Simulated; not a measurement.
Set up this calculation, as the native input.

```yaml
Task: relaxation of the atoms
Functional: PBE
Potentials_or_basis: all-electron LAPW, scalar-relativistic
Basis_error_allowed: 0.001 eV/atom
k_mesh: 8 × 8 × 5
Occupations: fermi-dirac, width 0.05 eV
Spin: collinear spin, ferromagnetic start
Starting_moments: "[0.0, 4.0] μB"
```

MnZn:

```
Zn Mn
1.0
     2.64149    0.00000    0.00000
    -1.32075    2.28760    0.00000
     0.00000    0.00000    4.40095
Zn Mn
1 1
Cartesian
  0.0000 1.5251 0.0000
  1.3207 0.7625 2.2005
```

The cell comes from a database or a generator and needn't be the stable form of this composition.


One way to write it, as run:

input.yaml

```yaml
crystal:
  lattice:
    - [2.6414918477, 0.0, 0.0]
    - [-1.3207459238, 2.287599044, 0.0]
    - [0.0, 0.0, 4.400949]
  atoms:
    - { symbol: Zn, position: [0.3333333333, 0.6666666667, 0.0] }
    - { symbol: Mn, position: [0.6666666667, 0.3333333333, 0.5], spin: 4.0 }
kpoints:
  mp_grid: { grid: [8, 8, 5] }
scf:
  occupations: { method: fermi_dirac, width: 0.05 }
hamiltonian:
  xc: pbe
  pseudopotentials: { kind: all_electron, lapw: { basis_error: 0.001 } }
magnetization:
  spin_polarized: true
output:
  forces: true
  stress: true
relax:
  f_tol: 0.005
  max_steps: 60
```

Potentials or basis: all-electron LAPW, scalar-relativistic.

Launch:

```bash
$ dft run input.yaml --threads 2 --pin off --max-ram 6144MiB --backend cpu --events-out ev --progress --plain --runs-dir out
```

It gave:

The pressure after relaxing is -3.3 GPa, the net moment is 2.17 μB per cell and the absolute moment is 2.37 μB per cell. The site moments are Zn -0.06; Mn +2.23 μB.

Caveat: the k mesh is thin for a metal, which can move the energy by tens of meV per atom; the relaxation stopped at its first step, so nothing moved.

Wall time 26 s on 2 threads of Arm Neoverse V1, on a shared host, peak memory 0.41 GiB.
